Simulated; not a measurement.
# FeGe2 (I4/mcm): the volume at zero pressure

Where does the pressure of FeGe2 (I4/mcm) vanish?

Computed with an electronic-structure code (DFT r²SCAN, scalar-relativistic, plane waves, PAW, unless a step's input says otherwise).

**1. The structure to begin with**

The structure is tetragonal, space group I4/mcm (No. 140). The conventional cell has a = 5.919 Å, b = 5.919 Å, c = 4.903 Å, α = 90.00°, β = 90.00°, γ = 90.00°. Fe (site symmetry 422) has 2 Fe at 2.45 Å and 8 Ge at 2.55 Å as nearest neighbours. Around Ge (site symmetry m2m) lie 4 Fe at 2.55 Å and 11 Ge at 2.59 to 3.17 Å.

Structure file:

```cif
data_structure
_symmetry_space_group_name_H-M 'I4/mcm'
_symmetry_Int_Tables_number 140
_cell_length_a 5.9191
_cell_length_b 5.9191
_cell_length_c 4.9028
_cell_angle_alpha 90.000
_cell_angle_beta 90.000
_cell_angle_gamma 90.000
_cell_volume 171.77
loop_
_atom_site_label
_atom_site_type_symbol
_atom_site_symmetry_multiplicity
_atom_site_Wyckoff_symbol
_atom_site_fract_x
_atom_site_fract_y
_atom_site_fract_z
_atom_site_occupancy
Fe1 Fe 4 a 0.00000 0.00000 0.75000 1
Ge1 Ge 8 h 0.65489 0.15489 0.00000 1
```

The moments start at Fe 2.50 μB.

**2. First run, at the start cell**

Contents of input.yaml:

```yaml
crystal:
  lattice:
    - [-2.9595565636, 2.9595565636, 2.45140301]
    - [2.9595565636, -2.9595565636, 2.45140301]
    - [2.9595565636, 2.9595565636, -2.45140301]
  atoms:
    - { symbol: Fe, position: [0.75, 0.75, 0.0], spin: 2.5 }
    - { symbol: Fe, position: [0.25, 0.25, 0.0], spin: 2.5 }
    - { symbol: Ge, position: [0.15489261, 0.65489261, 0.80978522] }
    - { symbol: Ge, position: [0.34510739, 0.15489261, 0.5] }
    - { symbol: Ge, position: [0.65489261, 0.84510739, 0.5] }
    - { symbol: Ge, position: [0.84510739, 0.34510739, 0.19021478] }
basis:
  ecutwfc: 420
  ecutrho_ratio: 4
kpoints:
  mp_grid: { grid: [6, 6, 6] }
hamiltonian:
  xc: pbe
scf:
  occupations: { method: gaussian, width: 0.05 }
output:
  forces: true
  stress: true
  eigenvalues: true
  populations: true
magnetization:
  spin_polarized: true
relax:
  f_tol: 0.03
  max_steps: 60
  cell: { stress_tol: 0.3 }
```

Started as:

```bash
$ dft run input.yaml --threads 2 --pin off --max-ram 5120MiB --backend cpu --events-out ev --progress --plain --runs-dir out
```

Standard output:

```text
Warning: RAYON_NUM_THREADS=2 ignored (pool sized by the plan → 2); use --threads N
Engine: dft, x86_64-unknown-linux-gnu
Pseudopotentials: kind: paw
Pseudopotential: Fe, paw, valence charge 16, recommended cutoff 420 eV (normal), Fe.paw
Pseudopotential: Ge, paw, valence charge 14, recommended cutoff 420 eV (normal), Ge.paw
Functional definition: PBE
  parameter kappa = 0.804
  parameter beta = 0.06672455060314922
  exchange = pbe_x(kappa = kappa, mu = beta*pi^2/3)
  correlation = pbe_c(beta = beta)
Crystal: 6 atoms, lattice volume = 85.887 Å³
Basis set: ecut = 420 eV, 1657 PW (Γ), exchange–correlation on 72×72×72 points (8 copies of the dense FFT grid, shifted against one another)
Bands: 56, of which v1, the nominal top of the filled ones, is band 44 counted from 1 (43 counted from 0)
Symmetry: 16 space group operations
Space group: I4/mcm (ITA 140), of the structure as read, at distance tolerance 4.4e-5 Å
Magnetic group: BNS 140.541 (UNI 1201), of the structure as read, at distance tolerance 4.4e-5 Å
k-points: 30 of 216
Non-local potential: Fe, projectors of the file, l = 0: 3, l = 1: 2, l = 2: 3, l = 3: 1
Non-local potential: Ge, projectors of the file, l = 0: 2, l = 1: 2, l = 2: 3, l = 3: 1
PAW form: soft (Blöchl's): semilocal exchange-correlation on the pseudo side does not see the compensation charge
PAW one-centre angular grid: Fe, 590 points (default); XC on 64 Gauss nodes
PAW one-centre angular grid: Ge, 590 points (default); XC on 64 Gauss nodes
Initial density: superposition of atomic densities (chi_scale 0.1, normalization cell)
Starting moments: Σ|m| = 5 μB on 2 of 6 sites
Initial wavefunctions: pseudopotential atomic-orbital guess
Functional: x = pbe(κ = 0.804, μ = 0.2195149727645171), c = pbe(β = 0.06672455060314922)
iter 1 solved again at ethr=1.76e-3 eV; its pass at ethr=3.10e-3 eV (dr2=1.55e0 eV) is discarded
SCF iter   1: F=—  HF=-26139.153867 eV  |F-HF|=—  |Δ(HF+E_count)|=         —  Δρ=2.74e-2 (↑2.74e-2 ↓2.74e-2)  dr2=1.56e0  dr2_m=1.46e-1  M=3.880 μB ∫|m|=4.709 μB  β_m=0.30  ethr=1.76e-3  ⟨swp⟩=1.6  Hψ=14447  notcnv=0
Mixer restart at iter 1: flushing history
preconditioner: auto → Kerker (q_TF=auto, 2.739 Å⁻¹)  [metal: Δε(μ)=0.033 eV  Ē_g=19.021 eV  σ=0.050 eV  W_gap=0.34  n_scr=34 (ndim 8)  ℏωp=34.0 eV  f_vac=0.000  D(μ)=3.45/eV (n_scr^D=18)]
spin=Collinear: Kerker preconditioning applied to the charge; magnetization (m = ρ↑ − ρ↓) channel mixes plain (no charge-response kernel on spin).
SCF iter   2: F=—  HF=-26139.309194 eV  |F-HF|=—  |Δ(HF+E_count)|=   1.55e-1  Δρ=2.25e-2 (↑1.47e-2 ↓2.25e-2)  dr2=1.37e0  dr2_m=1.09e-1  M=3.772 μB ∫|m|=4.563 μB  β_m=0.49  ethr=1.76e-3  ⟨swp⟩=2.0  Hψ=4047  notcnv=0
SCF iter   3: F=—  HF=-26140.328632 eV  |F-HF|=—  |Δ(HF+E_count)|=    1.02e0  Δρ=2.48e-2 (↑1.14e-2 ↓2.48e-2)  dr2=1.49e0  dr2_m=1.44e-1  M=3.433 μB ∫|m|=4.340 μB  β_m=0.28  ethr=1.56e-3  ⟨swp⟩=2.0  Hψ=4141  notcnv=0  defer=39
SCF iter   4: F=—  HF=-26140.846542 eV  |F-HF|=—  |Δ(HF+E_count)|=   5.18e-1  Δρ=1.90e-2 (↑1.34e-2 ↓1.90e-2)  dr2=7.96e-1  dr2_m=1.37e-1  M=3.119 μB ∫|m|=4.119 μB  β_m=0.18  ethr=1.56e-3  ⟨swp⟩=2.0  Hψ=4285  notcnv=0  defer=281
SCF iter   5: F=—  HF=-26141.071079 eV  |F-HF|=—  |Δ(HF+E_count)|=   2.25e-1  Δρ=1.77e-2 (↑1.77e-2 ↓1.11e-2)  dr2=3.55e-1  dr2_m=8.24e-2  M=2.892 μB ∫|m|=3.880 μB  β_m=0.63  ethr=9.05e-4  ⟨swp⟩=2.0  Hψ=4115  notcnv=0  defer=288
SCF iter   6: F=—  HF=-26141.226912 eV  |F-HF|=—  |Δ(HF+E_count)|=   1.56e-1  Δρ=5.78e-3 (↑5.74e-3 ↓5.78e-3)  dr2=9.10e-2  dr2_m=7.80e-3  M=2.327 μB ∫|m|=3.040 μB  β_m=0.63  ethr=4.04e-4  ⟨swp⟩=2.9  Hψ=5409  notcnv=0  defer=277
SCF iter   7: F=—  HF=-26141.253188 eV  |F-HF|=—  |Δ(HF+E_count)|=         —  Δρ=3.47e-3 (↑3.47e-3 ↓1.73e-3)  dr2=4.48e-3  dr2_m=4.87e-3  M=2.390 μB ∫|m|=3.099 μB  β_m=0.63  ethr=1.03e-4  ⟨swp⟩=2.0  Hψ=4524  notcnv=0  defer=307
Mixer restart at iter 7: flushing history
SCF iter   8: F=—  HF=-26141.254570 eV  |F-HF|=—  |Δ(HF+E_count)|=   1.38e-3  Δρ=1.90e-3 (↑8.80e-4 ↓1.90e-3)  dr2=7.80e-4  dr2_m=1.26e-3  M=2.386 μB ∫|m|=3.081 μB  β_m=0.77  ethr=5.09e-6  ⟨swp⟩=2.1  Hψ=6362  notcnv=0  defer=308
SCF iter   9: F=—  HF=-26141.254498 eV  |F-HF|=—  |Δ(HF+E_count)|=   7.23e-5  Δρ=1.35e-3 (↑1.35e-3 ↓1.79e-4)  dr2=1.46e-3  dr2_m=3.49e-4  M=2.387 μB ∫|m|=3.067 μB  β_m=0.81  ethr=8.86e-7  ⟨swp⟩=2.0  Hψ=6485  notcnv=0  defer=307
SCF iter  10: F=—  HF=-26141.254298 eV  |F-HF|=—  |Δ(HF+E_count)|=   2.00e-4  Δρ=3.13e-4 (↑1.76e-4 ↓3.13e-4)  dr2=1.75e-4  dr2_m=5.39e-6  M=2.383 μB ∫|m|=3.056 μB  β_m=0.90  ethr=8.86e-7  ⟨swp⟩=2.0  Hψ=6213  notcnv=0  defer=307
SCF iter  11: F=—  HF=-26141.254303 eV  |F-HF|=—  |Δ(HF+E_count)|=   5.70e-6  Δρ=6.56e-5 (↑5.15e-5 ↓6.56e-5)  dr2=1.62e-5  dr2_m=9.23e-8  M=2.382 μB ∫|m|=3.055 μB  β_m=0.83  ethr=1.99e-7  ⟨swp⟩=1.9  Hψ=3905  notcnv=0  defer=307
SCF iter  12: F=—  HF=-26141.254300 eV  |F-HF|=—  |Δ(HF+E_count)|=   3.32e-6  Δρ=2.21e-5 (↑1.46e-5 ↓2.21e-5)  dr2=6.35e-7  dr2_m=4.73e-8  M=2.382 μB ∫|m|=3.055 μB  β_m=0.74  ethr=1.84e-8  ⟨swp⟩=2.0  Hψ=5523  notcnv=0  defer=307
SCF iter  13: F=—  HF=-26141.254300 eV  |F-HF|=—  |Δ(HF+E_count)|=   2.27e-7  Δρ=1.34e-5 (↑1.12e-5 ↓1.34e-5)  dr2=3.92e-7  dr2_m=7.74e-9  M=2.383 μB ∫|m|=3.055 μB  β_m=0.87  ethr=7.22e-10  ⟨swp⟩=2.0  Hψ=5267  notcnv=0  defer=307
SCF iter  14: F=—  HF=-26141.254300 eV  |F-HF|=—  |Δ(HF+E_count)|=   1.77e-8  Δρ=2.87e-6 (↑2.60e-6 ↓2.87e-6)  dr2=2.92e-8  dr2_m=8.05e-11  M=2.383 μB ∫|m|=3.055 μB  β_m=0.93  ethr=4.45e-10  ⟨swp⟩=2.0  Hψ=4018  notcnv=0  defer=307
SCF iter  15: F=-26141.254300 eV  HF=-26141.254300 eV  |F-HF|=7.23e-9  |Δ(HF+E_count)|=   1.61e-9  Δρ=1.53e-6 (↑1.53e-6 ↓1.41e-6)  dr2=7.86e-9  dr2_m=5.99e-12  M=2.383 μB ∫|m|=3.055 μB  ethr=3.32e-11  ⟨swp⟩=7.4  Hψ=11627  notcnv=0
SCF 1 converged in 15 iterations: F = -26141.254300 eV  dr2 = 7.86e-9
relax step   1: F+E_penalty+E_count = -26141.25429995 eV  Δ(F+E_penalty+E_count) = +0.000e0 eV  max|allowed force component| = 5.981e-2 eV/Å  Δτ_max = 0.0000 Å  P = +0.666 GPa  Ω = 85.887 Å³  (15 SCF iters, dr2 threshold 1.00e-7 eV, accepted)
[... 17 lines left out ...]
relax step   2: F+E_penalty+E_count = -26141.26359307 eV  Δ(F+E_penalty+E_count) = -9.293e-3 eV  max|allowed force component| = 9.684e-3 eV/Å  Δτ_max = 0.0092 Å  P = -0.023 GPa  Ω = 86.325 Å³  energy of the carried Pulay correction = -1.524e-4 eV  (9 SCF iters, dr2 threshold 6.00e-7 eV, accepted)
[... 14 lines left out ...]
relax step   3: F+E_penalty+E_count = -26141.26379294 eV  Δ(F+E_penalty+E_count) = -1.999e-4 eV  max|allowed force component| = 9.651e-3 eV/Å  Δτ_max = 0.0000 Å  P = -0.022 GPa  Ω = 86.325 Å³  stress off target by 1.10e-1 GPa  SCF on the basis re-selected at this cell (its energy is not comparable with the rows above)  (9 SCF iters)
basis re-selected at this cell: Δ(F+E_penalty+E_count) = -1.999e-4 eV, ΔP = +0.001 GPa vs the last step (what re-selecting the basis moved, of the pressure what is left beyond the Pulay correction that the steps carried, after the strain that the cell walked since its last selection, with what the two solves' SCF thresholds leave and, on support functions, any second-order correction that the steps lacked; it is no measure of the basis error at this ecutwfc). This SCF's stress stands 1.10e-1 GPa from its target on what of the cell is left free (relax.cell.stress_tol is 3.00e-1 GPa) and its largest allowed force component is 9.65e-3 eV/Å (relax.f_tol is 3.00e-2 eV/Å): within both
SCF converged after 9 iterations
Magnetization: 2.3795 μB (45.1897 up, 42.8103 down)
Absolute magnetization: 3.0445 μB (∫|ρ↑−ρ↓|, with the PAW one-centre terms)
Spin contamination: 0.1256 ħ² per cell (⟨S²⟩ above its minimum at these occupations)
Per-site moments (μB) at R_I (Å): [(1.3329109127717107, 1.021815150606095), (1.3329109127717116, 1.021815150606095), (-0.04242626049416673, 1.052167159955403), (-0.04242626049416738, 1.052167159955403), (-0.04242626049416739, 1.052167159955403), (-0.04242626049416687, 1.0521671599554026)]
Free energy (F): -26141.263793 eV
Harris-Foulkes:  -26141.263793 eV  (|F-HF|=5.46e-10)
Internal energy: -26141.259718 eV  (E = F + TS)
E sigma→0 (E₀):  -26141.261756 eV
Entropy (-TS):   -0.004075 eV (-0.679 meV/atom)
Fermi energy:    15.057020 eV
--- Per-component energies (eV) ---
  E_band       = -779.229262
  E_kinetic    = 1156.259848
  E_local      = -12734.967007  (includes V_loc(G=0)·N_el)
  E_nonlocal   = 2106.146317
  E_hartree    = 5552.315963
  E_xc         = -541.928005
  E_vxc        = -567.427505  (∫ρ·V_xc dr)
  E_paw        = -10809.116409  (= ΣΔE_a)
  E_vpaw       = -1843.873355  (= ΣTr[D̂ρ^β])
  E_aug_tail   = 0.002538  (compensation charges beyond the density's cutoff)
  E_ewald      = -10869.972963
  E_smearing   = -0.004075  (= −TS)
  E_closure    = 0.000000  (closes the sum)
  Σ components = -26141.263793   (vs F -26141.263793, Δ=0.00e0)
--- Forces (eV/Å), atoms counted from 1 ---
  atom   1  Fe    -0.00000000     0.00000000     0.00000000
  atom   2  Fe     0.00000000     0.00000000    -0.00000000
  atom   3  Ge     0.00965099     0.00965099     0.00000000
  atom   4  Ge     0.00965099    -0.00965099     0.00000000
  atom   5  Ge    -0.00965099     0.00965099     0.00000000
  atom   6  Ge    -0.00965099    -0.00965099    -0.00000000
  max |Σ_I F_I| component: 1.56e-17 eV/Å
--- Stress (GPa, compression-positive) ---
       -0.087716       0.000000       0.000000
        0.000000      -0.087716       0.000000
        0.000000       0.000000       0.110147
  P = ⅓ Tr σ = -0.0218 GPa (-0.218 kbar)
--- Band table (eV; the first three rows and the last of 60) ---
  k-point 0 ↑: bands = ["-72.6244", "-72.5922", "-39.0882", "-38.8216", "-38.5730", "-38.5730", "-38.5441", "-38.5441", "-9.6918", "-9.6755", "-9.6696", "-9.6552", "-9.6414", "-9.6414", "-9.6363", "-9.6363", "-9.6120", "-9.5965", "-9.5891", "-9.5891", "-9.5887", "-9.5720", "-9.5639", "-9.5639", "-9.5620", "-9.5248", "-9.5248", "-9.5235", "1.5795", "7.6432", "8.5615", "8.5615", "10.8647", "10.8647", "11.0645", "11.1073", "11.7290", "12.4019", "12.6090", "12.6090", "12.9292", "13.0294", "13.5689", "13.7876", "13.8993", "13.8993", "15.1537", "15.1537", "15.5145", "15.5663", "19.2677", "20.4236", "20.4236", "20.4660", "22.0315", "23.1889"]
[... 3 lines left out ...]
--- Relaxed structure (2 steps of the walk, 2 accepted, 1 SCFs on fresh bases) ---
  F+E_penalty+E_count = -26141.26379294 eV   max|allowed force component| = 9.651e-3 eV/Å   (the final SCF, on the basis selected at the relaxed cell)
  cell:  # Å, volume = 86.3253 Å³
    - [-2.9516507454487626, 2.9516507454487626, 2.4771276378329574]
    - [2.9516507454487626, -2.9516507454487626, 2.4771276378329574]
    - [2.9516507454487626, 2.9516507454487626, -2.4771276378329574]
  atoms:
    - { symbol: Fe, position: [0.75, 0.75, -4.884525318512277e-20] }
    - { symbol: Fe, position: [0.25, 0.25, -4.8845253185122784e-20] }
    - { symbol: Ge, position: [0.1559923460961679, 0.6559923460961679, 0.8119846921923358] }
    - { symbol: Ge, position: [0.34400765390383203, 0.1559923460961679, 0.49999999999999994] }
    - { symbol: Ge, position: [0.655992346096168, 0.844007653903832, 0.5] }
    - { symbol: Ge, position: [0.8440076539038319, 0.3440076539038321, 0.188015307807664] }
--- Löwdin populations: 6 sites ---
  site symbol       q [e]    m [muB]
     0     Fe     15.6252     1.3585
     1     Fe     15.6252     1.3585
     2     Ge     14.1016    -0.0810
     3     Ge     14.1016    -0.0810
     4     Ge     14.1016    -0.0810
     5     Ge     14.1016    -0.0810
  spilling = 0.003899 (of n_electrons = 88.000000)
```

Run time: 1.8 min. Hardware: 2 threads of Intel Xeon at 2.50GHz (Skylake/Cascade Lake), shared host; peak memory 0.59 GiB.

The steps of the relaxation:

| step | energy from step 1 (meV/atom) | largest force component (eV/Å) | pressure (GPa) | volume (Å³/atom) |
| --- | --- | --- | --- | --- |
| 1 | 0.0 | 0.060 | 0.67 | 14.315 |
| 2 | -1.5 | 0.010 | -0.02 | 14.388 |
| 3 | -1.6 | 0.010 | -0.02 | 14.388 |

Step 1 is the start. Step 3 repeats the geometry before it on a plane-wave basis chosen anew for the final cell, which leaves the energy as it was. The run keeps the 16 symmetry operations that it found, so it can't reach a distortion that breaks them.

Read off: volume 14.388 Å³/atom, pressure -0.02 GPa, a metal on this mesh, moments in the atoms' spheres Fe 1.33 μB.

(Part 1 of 4 ends here.)
